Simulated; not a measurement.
# SiSnF6: a spread of methods and bases

Aim: run SiSnF6 under a spread of inputs, and see what each costs and gives.

The runs use an electronic-structure code, Gaussian basis; the settings change from run to run.

### Step 1. The relaxed structure

An earlier PBE0-D4 in a triple-zeta def2 set relaxation fixed the geometry. Sn takes a core potential in def2 sets; no spin-orbit term is included.

SMILES `F[Si](F)(F)[Sn]([F])([F])[F]`, 8 atoms, charge 0, spin multiplicity 1.

Atoms are counted from 1 here; the program's logs count them from 0.

Bond lengths: F1–Si2 1.567 Å, Si2–F3 1.567 Å, Si2–F4 1.567 Å, Si2–Sn5 2.562 Å, Sn5–F6 1.894 Å, Sn5–F7 1.894 Å, Sn5–F8 1.894 Å. Angles: F1–Si2–F3 109.6°, F1–Si2–F4 109.6°, F1–Si2–Sn5 109.3°, F3–Si2–F4 109.6°, F3–Si2–Sn5 109.3°, F4–Si2–Sn5 109.3°, Si2–Sn5–F6 113.8°, Si2–Sn5–F7 113.8°, Si2–Sn5–F8 113.8°, F6–Sn5–F7 104.8°, F6–Sn5–F8 104.8°, F7–Sn5–F8 104.8°.

### Step 2. PBE0-DH/def2-mTZVPP

in.yaml

```yaml
crystal:
  periodic: [false, false, false]
  atoms:
    - {symbol: F, position_ang: [-2.287814, 0.272382, 0.625041]}
    - {symbol: Si, position_ang: [-0.808602, 0.054142, 1.093342]}
    - {symbol: F, position_ang: [-0.702764, -1.288077, 1.894741]}
    - {symbol: F, position_ang: [-0.363356, 1.248170, 2.004968]}
    - {symbol: Sn, position_ang: [0.721292, -0.060700, -0.958997]}
    - {symbol: F, position_ang: [0.684144, 1.503372, -2.027061]}
    - {symbol: F, position_ang: [2.550283, -0.315288, -0.536652]}
    - {symbol: F, position_ang: [0.299017, -1.471102, -2.150982]}
basis:
  gaussian: {orbitals: def2-mTZVPP}
hamiltonian: {xc: {name: PBE0-DH}}
output: {forces: true}
```

The run is started by

```
$ dft run in.yaml --threads 4 --pin off --events-out ev --progress --plain --max-ram 11315MiB
```

The log of the run:

```text
Functional definition: PBE0-DH
  name "PBE0-DH"
  cite "Brémond & Adamo, J. Chem. Phys. 135, 024106 (2011) doi:10.1063/1.3604569"
  cite "Perdew, Burke & Ernzerhof, Phys. Rev. Lett. 77, 3865 (1996) doi:10.1103/PhysRevLett.77.3865"
  parameter a = 1/2
  parameter c = 1/8
  exchange = (1 - a)*pbe_x + a*exact_x
  correlation = (1 - c)*pbe_c + c*(mp2_os + mp2_ss)
1932 factors; integrals over basis functions are off by at most 5.2e-4 eV
mean field evaluation 1: about -29987.9932 eV, gradient 7.5e1 eV
mean field evaluation 2: about -29988.1229 eV, gradient 7.5e1 eV
mean field evaluation 4: about -29996.3877 eV, gradient 4.7e0 eV
mean field evaluation 8: about -29996.4419 eV, gradient 4.4e-1 eV
mean field evaluation 16: about -29996.4422 eV, gradient 1.3e-4 eV
mean field -29996.44219766 eV, -1102.3489184451 hartree, gradient 8.6e-6 eV, S^2 0.000000; 0 other end points of the search recorded, 0 dependent functions left out
15 core orbitals not correlated: weight in the atoms' cores, before any rotation towards them, 1.000 or more for the frozen orbitals, at most 0.000 for the correlated occupied ones
reference -29996.44221944 eV, -1102.3489192455 hartree; 30, 30 occupied and 162, 162 virtual orbitals, 1932 factors
second order -50.53213631 eV of doubles, -0.00000000 eV of singles
the calculation of the forces begins
Total energy: -30002.75873648 eV, -1102.5810469652 hartree
Atom 0 at    -2.287814     0.272382     0.625041 Å, force     0.019363    -0.004112     0.036260 eV/Å
Atom 1 at    -0.808602     0.054142     1.093342 Å, force     0.063784    -0.005113    -0.085870 eV/Å
Atom 2 at    -0.702764    -1.288077     1.894741 Å, force    -0.020589     0.035580     0.004053 eV/Å
Atom 3 at    -0.363356     1.248170     2.004968 Å, force    -0.029573    -0.029100     0.001065 eV/Å
Atom 4 at     0.721292    -0.060700    -0.958997 Å, force    -0.131275     0.010055     0.176407 eV/Å
Atom 5 at     0.684144     1.503372    -2.027061 Å, force    -0.019272     0.166443    -0.092283 eV/Å
Atom 6 at     2.550283    -0.315288    -0.536652 Å, force     0.177820    -0.025927     0.065378 eV/Å
Atom 7 at     0.299017    -1.471102    -2.150982 Å, force    -0.060258    -0.147825    -0.105009 eV/Å
Dipole moment:    -0.376904     0.027502     0.505856 e Å
```

Run time: 16 s. Hardware: 4 threads of Arm Neoverse V2, shared host; peak memory 0.79 GiB.

Largest force 0.220 eV/Å, dipole 3.03 D.

### Step 3. B97M-V/def2-mTZVPP

Options: coordinates scaled by 1.05.

in.yaml

```yaml
crystal:
  periodic: [false, false, false]
  atoms:
    - {symbol: F, position_ang: [-2.402205, 0.286001, 0.656293]}
    - {symbol: Si, position_ang: [-0.849032, 0.056849, 1.148009]}
    - {symbol: F, position_ang: [-0.737902, -1.352481, 1.989478]}
    - {symbol: F, position_ang: [-0.381524, 1.310578, 2.105216]}
    - {symbol: Sn, position_ang: [0.757356, -0.063735, -1.006947]}
    - {symbol: F, position_ang: [0.718351, 1.578541, -2.128414]}
    - {symbol: F, position_ang: [2.677797, -0.331052, -0.563485]}
    - {symbol: F, position_ang: [0.313968, -1.544657, -2.258531]}
basis:
  gaussian: {orbitals: def2-mTZVPP}
hamiltonian: {xc: {name: B97M-V}}
output: {forces: true}
```

The command is unchanged.

The log of the run:

```text
Functional definition: B97M-V
  name "B97M-V"
  cite "Mardirossian & Head-Gordon, J. Chem. Phys. 142, 074111 (2015) doi:10.1063/1.4907719"
  cite "Becke, J. Chem. Phys. 107, 8554 (1997) doi:10.1063/1.475007"
  cite "Vydrov & Van Voorhis, J. Chem. Phys. 133, 244103 (2010) doi:10.1063/1.3521275"
  # Of w^i u^j: cxij and so on, Table III.
  parameter cx00 = 1.000
  parameter cx01 = 1.308
  parameter cx02 = 1.901
  parameter cx10 = 0.416
  parameter cx11 = 3.070
  parameter css00 = 1.000
  parameter css02 = -1.855
  parameter css10 = -5.668
  parameter css32 = -20.497
  parameter css42 = -20.364
  parameter cos00 = 1.000
  parameter cos01 = 1.573
  parameter cos03 = -6.298
  parameter cos10 = 2.535
  parameter cos32 = -6.427
  parameter b = 6.0
  parameter c = 0.01
  gx(w, u) = cx00 + cx01*u + cx02*u^2 + (cx10 + cx11*u)*w
  gss(w, u) = css00 + css02*u^2 + css10*w + (css32*w^3 + css42*w^4)*u^2
  gos(w, u) = cos00 + cos01*u + cos03*u^3 + cos10*w + cos32*w^3*u^2
  exchange = spin_sum(e_x_unif_s*gx(b97_w, b97_u_x))
  correlation = spin_sum(e_c_pw_mod_same_spin*gss(b97_w, b97_u_same))
      + integral(e_c_pw_mod_opposite_spin*gos(b97_w_opposite, b97_u_opposite)) + vv10(b, c)
1533 factors; their error is unknown
mean field evaluation 1: about -30005.0023 eV, gradient 8.9e1 eV
mean field evaluation 2: about -29921.5483 eV, gradient 2.4e2 eV
mean field evaluation 4: about -30016.8634 eV, gradient 1.7e1 eV
mean field evaluation 8: about -30017.3004 eV, gradient 2.3e-1 eV
mean field evaluation 16: about -30017.2836 eV, gradient 6.6e-4 eV
mean field -30017.28363623 eV, -1103.1148271859 hartree, gradient 4.5e-5 eV, S^2 0.000000; 0 other end points of the search recorded, 0 dependent functions left out
the calculation of the forces begins
reference -30017.28371285 eV, -1103.1148300016 hartree; 45, 45 occupied and 162, 162 virtual orbitals, 1533 factors
Total energy: -30017.28371285 eV, -1103.1148300016 hartree
Atom 0 at    -2.402205     0.286001     0.656293 Å, force     2.402247    -0.356165     0.799603 eV/Å
Atom 1 at    -0.849032     0.056849     1.148009 Å, force    -0.938161     0.070648     1.257775 eV/Å
Atom 2 at    -0.737902    -1.352481     1.989478 Å, force    -0.196870     2.203006    -1.282659 eV/Å
Atom 3 at    -0.381524     1.310578     2.105216 Å, force    -0.753777    -1.956506    -1.463485 eV/Å
Atom 4 at     0.757356    -0.063735    -1.006947 Å, force     0.771837    -0.055403    -1.035925 eV/Å
Atom 5 at     0.718351     1.578541    -2.128414 Å, force    -0.009206    -1.324313     0.961064 eV/Å
Atom 6 at     2.677797    -0.331052    -0.563485 Å, force    -1.593250     0.218828    -0.303267 eV/Å
Atom 7 at     0.313968    -1.544657    -2.258531 Å, force     0.317182     1.199904     1.066894 eV/Å
Dipole moment:    -0.382256     0.027870     0.513048 e Å
```

Wall time 9.5 s (4 threads of Arm Neoverse V2, shared host); peak memory 0.41 GiB.

Largest force 2.557 eV/Å, dipole 3.08 D.

### Step 4. B3LYP/def2-SVP

This run has the search for lower states set to light.

in.yaml

```yaml
crystal:
  periodic: [false, false, false]
  atoms:
    - {symbol: F, position_ang: [-2.287814, 0.272382, 0.625041]}
    - {symbol: Si, position_ang: [-0.808602, 0.054142, 1.093342]}
    - {symbol: F, position_ang: [-0.702764, -1.288077, 1.894741]}
    - {symbol: F, position_ang: [-0.363356, 1.248170, 2.004968]}
    - {symbol: Sn, position_ang: [0.721292, -0.060700, -0.958997]}
    - {symbol: F, position_ang: [0.684144, 1.503372, -2.027061]}
    - {symbol: F, position_ang: [2.550283, -0.315288, -0.536652]}
    - {symbol: F, position_ang: [0.299017, -1.471102, -2.150982]}
basis:
  gaussian: {orbitals: def2-SVP}
hamiltonian: {xc: {name: B3LYP}}
scf: {lower_state_search: light}
output: {forces: true}
```

Launched as before.

The log of the run:

```text
Functional definition: B3LYP
  name "B3LYP"
  cite "Stephens, Devlin, Chabalowski & Frisch, J. Phys. Chem. 98, 11623 (1994) doi:10.1021/j100096a001"
  cite "Becke, Phys. Rev. A 38, 3098 (1988) doi:10.1103/PhysRevA.38.3098"
  cite "Lee, Yang & Parr, Phys. Rev. B 37, 785 (1988) doi:10.1103/PhysRevB.37.785"
  cite "Vosko, Wilk & Nusair, Can. J. Phys. 58, 1200 (1980) doi:10.1139/p80-159"
  parameter a0 = 0.2
  parameter ax = 0.72
  parameter ac = 0.81
  exchange = (1 - a0 - ax)*slater_x + ax*b88_x + a0*exact_x
  correlation = (1 - ac)*vwn_rpa_c + ac*lyp_c
1267 factors; integrals over basis functions are off by at most 3.6e-4 eV
mean field evaluation 1: about -29993.8930 eV, gradient 7.9e1 eV
mean field evaluation 2: about -29965.1399 eV, gradient 1.6e2 eV
mean field evaluation 4: about -30003.7643 eV, gradient 6.6e0 eV
mean field evaluation 8: about -30003.9002 eV, gradient 1.2e-1 eV
mean field evaluation 16: about -30003.9002 eV, gradient 6.5e-5 eV
mean field -30003.90022547 eV, -1102.6229959120 hartree, gradient 6.5e-5 eV, S^2 0.000000; 0 other end points of the search recorded, 0 dependent functions left out
the calculation of the forces begins
reference -30003.90048445 eV, -1102.6230054293 hartree; 45, 45 occupied and 83, 83 virtual orbitals, 1267 factors
Total energy: -30003.90048445 eV, -1102.6230054293 hartree
Atom 0 at    -2.287814     0.272382     0.625041 Å, force    -1.265094     0.187570    -0.420368 eV/Å
Atom 1 at    -0.808602     0.054142     1.093342 Å, force     0.708309    -0.053795    -0.950243 eV/Å
Atom 2 at    -0.702764    -1.288077     1.894741 Å, force     0.103588    -1.159594     0.675897 eV/Å
Atom 3 at    -0.363356     1.248170     2.004968 Å, force     0.396309     1.029760     0.770836 eV/Å
Atom 4 at     0.721292    -0.060700    -0.958997 Å, force    -0.650528     0.048668     0.872974 eV/Å
Atom 5 at     0.684144     1.503372    -2.027061 Å, force    -0.016243     0.798570    -0.549117 eV/Å
Atom 6 at     2.550283    -0.315288    -0.536652 Å, force     0.937334    -0.130229     0.212555 eV/Å
Atom 7 at     0.299017    -1.471102    -2.150982 Å, force    -0.213675    -0.720950    -0.612534 eV/Å
Dipole moment:    -0.377563     0.027575     0.506738 e Å
```

Wall time 1.8 s (4 threads of Arm Neoverse V2, shared host); peak memory 0.32 GiB.

Largest force 1.346 eV/Å, dipole 3.04 D.

### Step 5. BHLYP/def2-TZVPP

Set apart from the defaults: charge -1, multiplicity 2, density fitting with def2-universal-jkfit, D4 dispersion.

in.yaml, as its differences from that of step 4:

```diff
@@ -12,5 +12,6 @@
 basis:
-  gaussian: {orbitals: def2-SVP}
-hamiltonian: {xc: {name: B3LYP}}
-scf: {lower_state_search: light}
+  gaussian: {orbitals: def2-TZVPP, fitting: {mean_field: def2-universal-jkfit}}
+total_charge: -1
+magnetization: {spin_polarized: true, initial_magnetization: 1}
+hamiltonian: {xc: {name: BHLYP}, dispersion: d4}
 output: {forces: true}
```

The command is unchanged.

The log of the run:

```text
Functional definition: BHLYP
  name "BHLYP"
  cite "Becke, J. Chem. Phys. 98, 1372 (1993) doi:10.1063/1.464304"
  cite "Becke, Phys. Rev. A 38, 3098 (1988) doi:10.1103/PhysRevA.38.3098"
  cite "Lee, Yang & Parr, Phys. Rev. B 37, 785 (1988) doi:10.1103/PhysRevB.37.785"
  parameter a = 0.5
  exchange = (1 - a)*b88_x + a*exact_x
  correlation = lyp_c
808 factors; integrals over basis functions are off by at most 1.6e0 eV
mean field evaluation 1: about -30014.7500 eV, gradient 3.6e1 eV
mean field evaluation 2: about -30012.2895 eV, gradient 5.0e1 eV
mean field evaluation 4: about -30018.9876 eV, gradient 1.6e0 eV
mean field evaluation 8: about -30018.9979 eV, gradient 8.8e-2 eV
mean field evaluation 16: about -30018.9981 eV, gradient 7.3e-4 eV
mean field evaluation 32: about -30018.9775 eV, gradient 2.0e0 eV
mean field -30018.99808881 eV, -1103.1778321562 hartree, gradient 8.0e-7 eV, S^2 0.754911; 2 other end points of the search recorded, 0 dependent functions left out
the calculation of the forces begins
reference -30018.99830622 eV, -1103.1778401458 hartree; 46, 45 occupied and 232, 233 virtual orbitals, 808 factors
Total energy: -30019.34385598 eV, -1103.1905388652 hartree
Atom 0 at    -2.287814     0.272382     0.625041 Å, force    -1.433679     0.168755     0.470969 eV/Å
Atom 1 at    -0.808602     0.054142     1.093342 Å, force     0.530739    -0.032273    -0.711349 eV/Å
Atom 2 at    -0.702764    -1.288077     1.894741 Å, force    -0.494210    -0.751031     1.218683 eV/Å
Atom 3 at    -0.363356     1.248170     2.004968 Å, force    -0.294498     0.749093     1.291037 eV/Å
Atom 4 at     0.721292    -0.060700    -0.958997 Å, force     0.132546    -0.018516    -0.177386 eV/Å
Atom 5 at     0.684144     1.503372    -2.027061 Å, force    -0.142276     2.101194    -1.302768 eV/Å
Atom 6 at     2.550283    -0.315288    -0.536652 Å, force     2.362400    -0.330447     0.691040 eV/Å
Atom 7 at     0.299017    -1.471102    -2.150982 Å, force    -0.661023    -1.886776    -1.480225 eV/Å
Dipole moment:    -0.550229     0.041710     0.738251 e Å
```

Wall time 17 s (4 threads of Arm Neoverse V2, shared host); peak memory 0.78 GiB.

Largest force 2.488 eV/Å, ⟨S²⟩ 0.755.

[end of part 1 of 2]
